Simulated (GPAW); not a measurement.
# AlCo2Si2 (P-3m1) in GPAW: further runs

The runs below take AlCo2Si2 through band structure, equation of state, with PBEsol, LDA.

Everything below comes from runs of GPAW 26.7.0. Logs are shortened: lines on timing, memory, paths and dates and some standing lists are left out, and cuts for length are marked. The log counts tension as positive stress, the text compression.

## 1. The structure

Symmetry: P-3m1, No. 164, trigonal system. Conventional cell: a = 3.889 Å, b = 3.889 Å, c = 4.588 Å, α = 90.00°, β = 90.00°, γ = 120.00°. Co (site symmetry 3m) is surrounded by 5 Si at 2.25 to 2.40 Å and 3 Al at 2.37 Å. Si (site symmetry 3m) has 5 Co at 2.25 to 2.40 Å as nearest neighbours. Al (site symmetry -3m) is surrounded by 6 Co at 2.37 Å.

The cell comes from a database or a generator and needn't be the stable form of this composition.

## 2. Band structure, PBEsol, collinear spin, ferromagnetic start

Contents of run.py:

```python
from ase import Atoms
from ase.dft.bandgap import bandgap
from ase.io import write
from ase.units import GPa
from gpaw import GPAW, PW, setup_paths

setup_paths.insert(0, '.')

atoms = Atoms(['Co', 'Co', 'Si', 'Si', 'Al'],
              cell=[[3.8893973413, 0.0, 0.0],
                    [-1.9446986706, 3.3683169029, 0.0],
                    [0.0, 0.0, 4.58775416]],
              scaled_positions=[[0.3333333333, 0.6666666667, 0.83789294],
                                [0.6666666667, 0.3333333333, 0.16210706],
                                [0.6666666667, 0.3333333333, 0.65192948],
                                [0.3333333333, 0.6666666667, 0.34807052],
                                [0.0, 0.0, 0.0]],
              pbc=True)
atoms.set_initial_magnetic_moments([2.0, 2.0, 0.0, 0.0, 0.0])

calc = GPAW(mode=PW(600),
            xc='PBEsol',
            kpts={'size': (5, 5, 4), 'gamma': True},
            occupations={'name': 'fermi-dirac', 'width': 0.05},
            nbands=31,
            convergence={'density': 1e-05, 'energy': 1e-05},
            maxiter=150,
            txt='gpaw.txt')
atoms.calc = calc
energy = atoms.get_potential_energy()
forces = atoms.get_forces()
stress = atoms.get_stress()
calc.write('gs.gpw')
write('result.traj', atoms)
print(f'Energy: {energy:.6f} eV')
print('Forces (eV/A):')
print(forces.round(4))
print('Stress (GPa):', (stress / GPa).round(3))
print('Moments:', calc.get_magnetic_moments().round(3))
print('Fermi level:', round(calc.get_fermi_level(), 4), 'eV')
print(f'Gap: {bandgap(calc)[0]:.4f} eV, direct: {bandgap(calc, direct=True)[0]:.4f} eV')

path = atoms.cell.bandpath('GMKGALHA,LM,KH', npoints=80, eps=1e-4)
bs_calc = calc.fixed_density(kpts=path, symmetry='off', nbands=47,
                             convergence={'bands': 'CBM+6.0', 'eigenstates': 1e-6}, txt='bands.txt')
bs = bs_calc.band_structure()
bs.write('bs.json')
print(f'Gap on the path: {bandgap(bs_calc)[0]:.4f} eV')
```

Potentials or basis: PAW data sets generated in the run's folder for this functional, pw.

Launch:

```bash
$ gpaw-setup -f PBEsol Al Co Si
$ OMP_NUM_THREADS=1 python run.py
```

gpaw.txt:

```text
__  _  _
 | _ |_)|_||  |
 |__||  | ||/\| - 26.7.0

Input parameters:
  mode=PW(ecut=600.0),
  convergence={'density': 1e-05, 'energy': 1e-05},
  kpts=MonkhorstPack(size=(5, 5, 4), gamma=True),
  maxiter=150,
  nbands=31,
  occupations=Occupations(name='fermi-dirac', width=0.05),
  xc=XC(name='PBEsol')

Diagonalizing LCAO Hamiltonian
Converting LCAO to pw mode

         Co

             Si
         Si

             Co
       Al

Atoms  # Å, Bohr magnetons
|   | symbol |         x |        y |        z |    initial magnetic moments |
|---|--------|-----------|----------|----------|-----------------------------|
| 0 |     Co | -0.000000 | 2.245545 | 3.844047 | ( 0.0000,  0.0000,  2.0000) |
| 1 |     Co |  1.944699 | 1.122772 | 0.743707 | ( 0.0000,  0.0000,  2.0000) |
| 2 |     Si |  1.944699 | 1.122772 | 2.990892 | ( 0.0000,  0.0000,  0.0000) |
| 3 |     Si | -0.000000 | 2.245545 | 1.596862 | ( 0.0000,  0.0000,  0.0000) |
| 4 |     Al |  0.000000 | 0.000000 | 0.000000 | ( 0.0000,  0.0000,  0.0000) |

Unit cell  # Å
| periodic |         x |        y |        z |  lengths |     angles |
|----------|-----------|----------|----------|----------|------------|
|      yes |  3.889397 | 0.000000 | 0.000000 | 3.889397 |  90.000000 |
|      yes | -1.944699 | 3.368317 | 0.000000 | 3.889397 |  90.000000 |
|      yes |  0.000000 | 0.000000 | 4.587754 | 4.587754 | 120.000000 |

Number of symmetries: 12
Symmetry operations  # r_c * U_cc + t_c -> r_c
|    | kind |            matrix            |
|----|------|------------------------------|
|  0 |  σ   |  1, 1, 0,  0,-1, 0,  0, 0, 1 |
|  1 |  S6  |  1, 1, 0, -1, 0, 0,  0, 0,-1 |
|  2 |  E   |  1, 0, 0,  0, 1, 0,  0, 0, 1 |
|  3 |  C2  |  1, 0, 0, -1,-1, 0,  0, 0,-1 |
|  4 |  C2  |  0, 1, 0,  1, 0, 0,  0, 0,-1 |
|  5 |  C3  |  0, 1, 0, -1,-1, 0,  0, 0, 1 |
|  6 |  S6  |  0,-1, 0,  1, 1, 0,  0, 0,-1 |
|  7 |  σ   |  0,-1, 0, -1, 0, 0,  0, 0, 1 |
|  8 |  σ   | -1, 0, 0,  1, 1, 0,  0, 0, 1 |
|  9 |  i   | -1, 0, 0,  0,-1, 0,  0, 0,-1 |
| 10 |  C3  | -1,-1, 0,  1, 0, 0,  0, 0, 1 |
| 11 |  C2  | -1,-1, 0,  0, 1, 0,  0, 0,-1 |

BZ-sampling:
  Number of BZ points: 100
  Number of IBZ points: 17

  Monkhorst-Pack size: [5, 5, 4]
  Monkhorst-Pack shift: [0.0, 0.0, 0.125]

K-points  # in reciprocal-cell coordinates
|     |                                coordinates |     weight |
|-----|--------------------------------------------|------------|
|   0 | (  0.00000000,   0.00000000,   0.00000000) | 0.01000000 |
|   1 | (  0.00000000,   0.00000000,   0.25000000) | 0.02000000 |
|   2 | (  0.00000000,   0.00000000,   0.50000000) | 0.01000000 |
|   3 | (  0.20000000,   0.00000000,  -0.25000000) | 0.06000000 |
|   4 | (  0.20000000,   0.00000000,   0.00000000) | 0.06000000 |
|   5 | (  0.20000000,   0.00000000,   0.25000000) | 0.06000000 |
|   6 | (  0.20000000,   0.00000000,   0.50000000) | 0.06000000 |
|   7 | (  0.40000000,  -0.20000000,   0.00000000) | 0.06000000 |
|   8 | (  0.40000000,  -0.20000000,   0.25000000) | 0.12000000 |
|   9 | (  0.40000000,  -0.20000000,   0.50000000) | 0.06000000 |
| ... |                                            |            |
|  16 | (  0.40000000,   0.40000000,   0.50000000) | 0.06000000 |

Plane wave coefficients: 2020
Cutoff: 600.0 eV

Spin-components: 2 (collinear spins)
Bands:           31
Projectors:      27
Spin-degeneracy: 1
Datatype:        complex128

Parallelization:
  kpt:    1
  domain: 1
  band:   1

Density:
  Valence electrons: 29.0
  Components: 2
  Grid points: [24 24 27]
  Charge: 0.0  # |e|

Potential:
  Grid points: [24 24 27]

species:
  Co:
    name:    Cobalt
    Z:       27.0
    valence: 9
    core:    18
    charge:  0.0  # [|e|]
    compensation charges:
      type: gauss
      rc: 0.32  # [Å]
      lmax: 2
    cutoffs:
      filter: 1.87  # [Å]
      core: 2.55  # [Å]
    projectors
    | kind |    occ | energy [eV] | rcut [Å] |
    |------|--------|-------------|----------|
    |   4s |  2.000 |      -5.488 |    1.005 |
    |   4p |  0.000 |      -1.248 |    1.058 |
    |   3d |  7.000 |      -8.230 |    1.005 |
    |    s |        |      21.723 |    1.005 |
    |    p |        |      25.963 |    1.058 |
    |    d |        |      18.981 |    1.005 |

    Using partial waves for Co as LCAO basis

  Si:
    name:    Silicon
    Z:       14.0
    valence: 4
    core:    10
    charge:  0.0  # [|e|]
    compensation charges:
      type: gauss
      rc: 0.33  # [Å]
      lmax: 2
    cutoffs:
      filter: 1.86  # [Å]
      core: 2.06  # [Å]
    projectors
    | kind |    occ | energy [eV] | rcut [Å] |
    |------|--------|-------------|----------|
    |   3s |  2.000 |     -10.768 |    1.058 |
    |   3p |  2.000 |      -4.057 |    1.058 |
    |    s |        |      16.444 |    1.058 |
    |    p |        |      23.155 |    1.058 |
    |    d |        |       0.000 |    1.058 |

    Using partial waves for Si as LCAO basis

  Al:
    name:    Aluminium
    Z:       13.0
    valence: 3
    core:    10
    charge:  0.0  # [|e|]
    compensation charges:
      type: gauss
      rc: 0.34  # [Å]
      lmax: 2
    cutoffs:
      filter: 1.91  # [Å]
      core: 2.36  # [Å]
    projectors
    | kind |    occ | energy [eV] | rcut [Å] |
    |------|--------|-------------|----------|
    |   3s |  2.000 |      -7.715 |    1.085 |
    |   3p |  1.000 |      -2.689 |    1.085 |
    |    s |        |      19.497 |    1.085 |
    |    p |        |      24.522 |    1.085 |
    |    d |        |       0.000 |    1.085 |

    Using partial waves for Al as LCAO basis

Reference energy: -98071.242131  # eV

eigensolver:
  PPCG
  Converge bands: occupied
  niter=2

density mixing:
  MSR1-Mixer
  Pratt-step length: 0.05
  Maximum mixing coefficient: 0.75
  Old densities: 10
  SVD Regularization: 0.005
  Good broyden scale: 1.0
  Trust region scale: 1.0
  Backstep threshold: 4.0
  History deletion threshold: 6.0
  Fourier metric: weight=20.0, sigma=0.015

occupation numbers:
  Fermi-Dirac:
    width: 0.0500  # eV

poisson solver:
  ecut: 4800.0  # eV

xc functional:
  name: PBEsol with 2 nearest neighbor stencil

convergence criteria:
- Maximum integral of absolute [dens]ity change: 1e-05 electrons / valence electron
- Maximum [total energy] change in last 3 cyles: 1e-05 eV / valence electron
- Maximum integral of absolute [eigenst]ate change: 4e-08 eV^2 / valence electron
maximum number of iterations: 150

SCF iterations
|iter     | |      energy | eigst |  dens |  magmom |
|---------|-|-------------|-------|-------|---------|
|iter:   1| |  -36.823016 | +0.64 |       |  +4.0101|
|iter:   2| |  -36.238595 | -1.60 | -0.63 |  +3.8432|
|iter:   3| |  -36.040853 | -2.12 | -0.69 |  +2.7484|
|iter:   4| |  -36.346966 | -2.14 | -0.91 |  +1.1438|
|iter:   5| |  -36.492058 | -2.48 | -1.33 |  +0.1065|
|iter:   6| |  -36.507630 | -3.19 | -1.68 |  -0.1330|
|iter:   7| |  -36.509486 | -4.10 | -2.13 |  -0.0624|
|iter:   8| |  -36.509745 | -4.73 | -2.38 |  -0.0241|
|iter:   9| |  -36.509823 | -5.53 | -2.88 |  -0.0055|
|iter:  10| |  -36.509824c| -7.19 | -3.66 |  -0.0019|
|iter:  11| |  -36.509825c| -7.49c| -4.00 |  -0.0002|
|iter:  12| |  -36.509825c| -8.34c| -4.75 |  -0.0000|
|iter:  13| |  -36.509825c| -8.87c| -5.19c|  +0.0000|

Converged in 13 steps
Energy contributions relative to reference atoms: (reference = -98071.242131)

Energy contributions:
  Kinetic:          44.174058
  Coulomb:         -31.888457
  Zero:             -0.119317
  External:          0.000000
  Xc:              -48.671413
  Entropy:          -0.009392
  Spinorbit:         0.000000
  ----------------------------
  Free energy:     -36.514521
  Extrapolated:    -36.509825

dipole moment: (-3.326297, -5.761316, -7.847094)  # |e|*Ang

Total magnetic moment: (0.000000, 0.000000, 0.000010)

Local magnetic moments
|        x |        y |         z |
|----------|----------|-----------|
| 0.000000 | 0.000000 | -0.000002 |  # Co   0
| 0.000000 | 0.000000 | -0.000002 |  # Co   1
| 0.000000 | 0.000000 |  0.000006 |  # Si   2
| 0.000000 | 0.000000 |  0.000006 |  # Si   3
| 0.000000 | 0.000000 | -0.000002 |  # Al   4

Fermi level: 10.192
Eigenvalues  # (at kpt = [0.000, 0.000, 0.000])
| band index |      eig [eV] | occ [0-1] |      eig [eV] | occ [0-1] |
|------------|---------------|-----------|---------------|-----------|
|          0 |        -2.700 |     1.000 |        -2.700 |     1.000 |
|        ... |               |           |               |           |
|          5 |         6.864 |     1.000 |         6.864 |     1.000 |
|          6 |         6.864 |     1.000 |         6.864 |     1.000 |
|          7 |         7.565 |     1.000 |         7.565 |     1.000 |
|          8 |         7.565 |     1.000 |         7.565 |     1.000 |
|          9 |         8.511 |     1.000 |         8.511 |     1.000 |
|         10 |         8.926 |     1.000 |         8.926 |     1.000 |
[... 8 lines left out ...]
|         19 |        15.727 |     0.000 |        15.727 |     0.000 |
|         20 |        15.755 |     0.000 |        15.755 |     0.000 |
|        ... |               |           |               |           |
|         30 |        24.808 |     0.000 |        24.808 |     0.000 |

No gap
No difference between direct/indirect transitions

Forces  # eV/Ang
|        x |       y |        z |
|----------|---------|----------|
|  0.00000 | 0.00000 |  0.07134 |  # Co   0
| -0.00000 | 0.00000 | -0.07134 |  # Co   1
|  0.00000 | 0.00000 |  0.02679 |  # Si   2
| -0.00000 | 0.00000 | -0.02679 |  # Si   3
|  0.00000 | 0.00000 |  0.00000 |  # Al   4

Stress tensor  # eV/Ang^3
|         x |         y |         z |
|-----------|-----------|-----------|
| -0.011034 |  0.000000 |  0.000000 |
|  0.000000 | -0.011034 |  0.000000 |
|  0.000000 |  0.000000 | -0.003632 |

# Writing to gs.gpw (mode='')
```

It took 3.6 min on 1 thread of Arm Neoverse V2, shared host; peak memory 0.53 GiB.

What came out:

```yaml
Free_energy: -36.5145 eV
Pressure: 1.4 GPa
Largest_force: 0.071 eV/Å
Band_gap_along_the_path: none (metal or under the smearing width)
Net_moment: 0.00 μB per cell
```

Forces on the atoms (eV/Å):
```
Co   0.000  0.000  0.071
Co   0.000  0.000 -0.071
Si   0.000  0.000  0.027
Si   0.000  0.000 -0.027
Al   0.000  0.000  0.000
```

Levels at the corners of the path, in eV from the Fermi level:
Spin up:
```tsv
point	band 12	band 13	band 14	band 15	band 16	band 17	band 18	band 19
Γ	-1.27	-1.19	0.64	0.64	2.87	3.18	3.18	3.71
M	-1.54	-1.49	-1.28	-0.96	1.55	1.76	2.73	3.44
K	-1.57	-1.46	-0.93	-0.93	1.23	2.17	2.17	3.28
Γ	-1.27	-1.19	0.64	0.64	2.87	3.18	3.18	3.71
A	-1.38	1.29	1.70	1.70	2.65	2.65	3.46	3.46
L	-1.45	-1.26	-0.60	-0.59	1.20	1.52	3.54	6.34
H	-1.32	-1.32	-0.95	-0.95	0.49	5.43	5.43	5.44
A	-1.38	1.29	1.70	1.70	2.65	2.65	3.46	3.46
L	-1.45	-1.26	-0.60	-0.59	1.20	1.52	3.54	6.34
M	-1.54	-1.49	-1.28	-0.96	1.55	1.76	2.73	3.44
K	-1.57	-1.46	-0.93	-0.93	1.23	2.17	2.17	3.28
H	-1.32	-1.32	-0.95	-0.95	0.49	5.43	5.43	5.44
```
Spin down:
```csv
point,band 13,band 14,band 15,band 16,band 17,band 18
Γ,-1.19,0.64,0.64,2.87,3.18,3.18
M,-1.49,-1.28,-0.96,1.55,1.76,2.73
K,-1.46,-0.93,-0.93,1.23,2.17,2.17
Γ,-1.19,0.64,0.64,2.87,3.18,3.18
A,1.29,1.70,1.70,2.65,2.65,3.46
L,-1.26,-0.60,-0.59,1.20,1.52,3.54
H,-1.32,-0.95,-0.95,0.49,5.43,5.43
A,1.29,1.70,1.70,2.65,2.65,3.46
L,-1.26,-0.60,-0.59,1.20,1.52,3.54
M,-1.49,-1.28,-0.96,1.55,1.76,2.73
K,-1.46,-0.93,-0.93,1.23,2.17,2.17
H,-1.32,-0.95,-0.95,0.49,5.43,5.43
```

Caveat: the k mesh is coarse (spacing up to 0.37 Å⁻¹), so the values aren't converged; the starting moments collapsed, and a magnetic state may lie lower.

## 3. Band structure, LDA, collinear spin, ferromagnetic start

Changes to run.py since step 2:

```diff
@@ -4,5 +4,3 @@
 from ase.units import GPa
-from gpaw import GPAW, PW, setup_paths
-
-setup_paths.insert(0, '.')
+from gpaw import GPAW, PW
 
@@ -21,3 +19,3 @@
 calc = GPAW(mode=PW(600),
-            xc='PBEsol',
+            xc='LDA',
             kpts={'size': (5, 5, 4), 'gamma': True},
```

Potentials or basis: the program's PAW data sets (release 1.2.1) made for this functional, pw.

Launch:

```bash
$ OMP_NUM_THREADS=1 python run.py
```

Wall time 3.5 min (1 thread of Arm Neoverse V2, shared host); peak memory 0.53 GiB.

It converged, with:

```
Free energy             : -38.1935 eV
Pressure                : -3.7 GPa
Largest force           : 0.098 eV/Å
Band gap along the path : none (metal or under the smearing width)
Net moment              : 0.00 μB per cell
```

Forces in eV/Å, atoms in the order of the input:
```
Co   0.000  0.000  0.071
Co   0.000  0.000 -0.071
Si   0.000  0.000  0.098
Si   0.000  0.000 -0.098
Al   0.000  0.000  0.000
```

Stress tensor (GPa, compression positive):
```
-3.07  0.00  0.00
 0.00 -3.07  0.00
 0.00  0.00 -4.85
```

Levels at the corners of the path, in eV from the Fermi level:
Spin up:
```
point  band 13  band 14  band 15  band 16  band 17  band 18
    Γ    -1.20     0.64     0.64     2.80     3.20     3.20
    M    -1.50    -1.29    -0.97     1.54     1.74     2.75
    K    -1.47    -0.93    -0.93     1.23     2.15     2.15
    Γ    -1.20     0.64     0.64     2.80     3.20     3.20
    A     1.20     1.70     1.70     2.69     2.69     3.49
    L    -1.27    -0.60    -0.58     1.20     1.52     3.52
    H    -1.33    -0.96    -0.96     0.49     5.42     5.42
    A     1.20     1.70     1.70     2.69     2.69     3.49
    L    -1.27    -0.60    -0.58     1.20     1.52     3.52
    M    -1.50    -1.29    -0.97     1.54     1.74     2.75
    K    -1.47    -0.93    -0.93     1.23     2.15     2.15
    H    -1.33    -0.96    -0.96     0.49     5.42     5.42
```
Spin down:
| point | band 13 | band 14 | band 15 | band 16 | band 17 | band 18 |
| --- | --- | --- | --- | --- | --- | --- |
| Γ | -1.20 | 0.64 | 0.64 | 2.80 | 3.20 | 3.20 |
| M | -1.50 | -1.29 | -0.97 | 1.54 | 1.74 | 2.75 |
| K | -1.47 | -0.93 | -0.93 | 1.23 | 2.15 | 2.15 |
| Γ | -1.20 | 0.64 | 0.64 | 2.80 | 3.20 | 3.20 |
| A | 1.20 | 1.70 | 1.70 | 2.69 | 2.69 | 3.49 |
| L | -1.27 | -0.60 | -0.58 | 1.20 | 1.52 | 3.52 |
| H | -1.33 | -0.96 | -0.96 | 0.49 | 5.42 | 5.42 |
| A | 1.20 | 1.70 | 1.70 | 2.69 | 2.69 | 3.49 |
| L | -1.27 | -0.60 | -0.58 | 1.20 | 1.52 | 3.52 |
| M | -1.50 | -1.29 | -0.97 | 1.54 | 1.74 | 2.75 |
| K | -1.47 | -0.93 | -0.93 | 1.23 | 2.15 | 2.15 |
| H | -1.33 | -0.96 | -0.96 | 0.49 | 5.42 | 5.42 |

Caveat: the k mesh is coarse (spacing up to 0.37 Å⁻¹), so the values aren't converged; the starting moments collapsed, and a magnetic state may lie lower.

## 4. Equation of state, LDA, collinear spin, ferromagnetic start

Contents of run.py:

```python
from ase import Atoms
from ase.eos import EquationOfState
from ase.io import Trajectory
from ase.units import GPa
from gpaw import GPAW, PW

atoms = Atoms(['Co', 'Co', 'Si', 'Si', 'Al'],
              cell=[[3.8893973413, 0.0, 0.0],
                    [-1.9446986706, 3.3683169029, 0.0],
                    [0.0, 0.0, 4.58775416]],
              scaled_positions=[[0.3333333333, 0.6666666667, 0.83789294],
                                [0.6666666667, 0.3333333333, 0.16210706],
                                [0.6666666667, 0.3333333333, 0.65192948],
                                [0.3333333333, 0.6666666667, 0.34807052],
                                [0.0, 0.0, 0.0]],
              pbc=True)
atoms.set_initial_magnetic_moments([2.0, 2.0, 0.0, 0.0, 0.0])

traj = Trajectory('eos.traj', 'w')
volumes, energies = [], []
for x in [0.94, 0.96, 0.98, 1.0, 1.02, 1.04, 1.06]:
    a = atoms.copy()
    a.set_cell(atoms.cell * x**(1 / 3), scale_atoms=True)
    calc = GPAW(mode=PW(600),
                xc='LDA',
                kpts={'size': (5, 5, 4), 'gamma': True},
                occupations={'name': 'fermi-dirac', 'width': 0.05},
                nbands=31,
                convergence={'density': 1e-05, 'energy': 1e-05},
                maxiter=150,
                txt=f'eos-{x:.2f}.txt')
    a.calc = calc
    energies.append(a.get_potential_energy(force_consistent=True))
    volumes.append(a.get_volume())
    p = -a.get_stress()[:3].mean() / GPa
    calc.write(f'eos-{x:.2f}.gpw')
    traj.write(a)
    print(f'{x:.2f} {volumes[-1]:10.4f} A^3 {energies[-1]:14.6f} eV {p:9.3f} GPa', flush=True)

v0, e0, B = EquationOfState(volumes, energies, eos='birchmurnaghan').fit()
print(f'V0 = {v0:.4f} A^3, E0 = {e0:.6f} eV, B0 = {B / GPa:.2f} GPa')
```

Launch:

```bash
$ OMP_NUM_THREADS=1 python run.py
```

It took 5.5 min on 1 thread of Arm Neoverse V2, shared host; peak memory 0.32 GiB.

Results (log left out):

```yaml
Equilibrium_volume: 11.83 Å³/atom
Bulk_modulus_at_fixed_shape_and_positions: 206 GPa
Pressure_derivative_of_the_bulk_modulus: 4.7
```

Energy against volume, from the lowest point:
```csv
volume (Å³/atom),energy (meV/atom)
11.299,16.62
11.540,4.67
11.780,0.00
12.021,1.69
12.261,9.18
12.501,21.81
12.742,38.95
```

Caveat: the k mesh is coarse (spacing up to 0.37 Å⁻¹), so the values aren't converged; the cell was scaled at fixed shape and fractional positions, which overstates the stiffness of a crystal with free parameters, most of all of layers and chains.

## 5. For comparison

An earlier run on the cell as given: functional PBEsol; potentials or basis PAW data sets generated in the run's folder for this functional; cutoff 600 eV; basis pw; k mesh 8 × 8 × 6; occupations fermi-dirac, width 0.05 eV; collinear spin, ferromagnetic start; starting moments [2.0, 2.0, 0.0, 0.0, 0.0] μB.

* Pressure: 1.3 GPa
* Largest force: 0.043 eV/Å
* Band gap on the k mesh: none (metal or under the smearing width)
* Net moment: 0.00 μB per cell
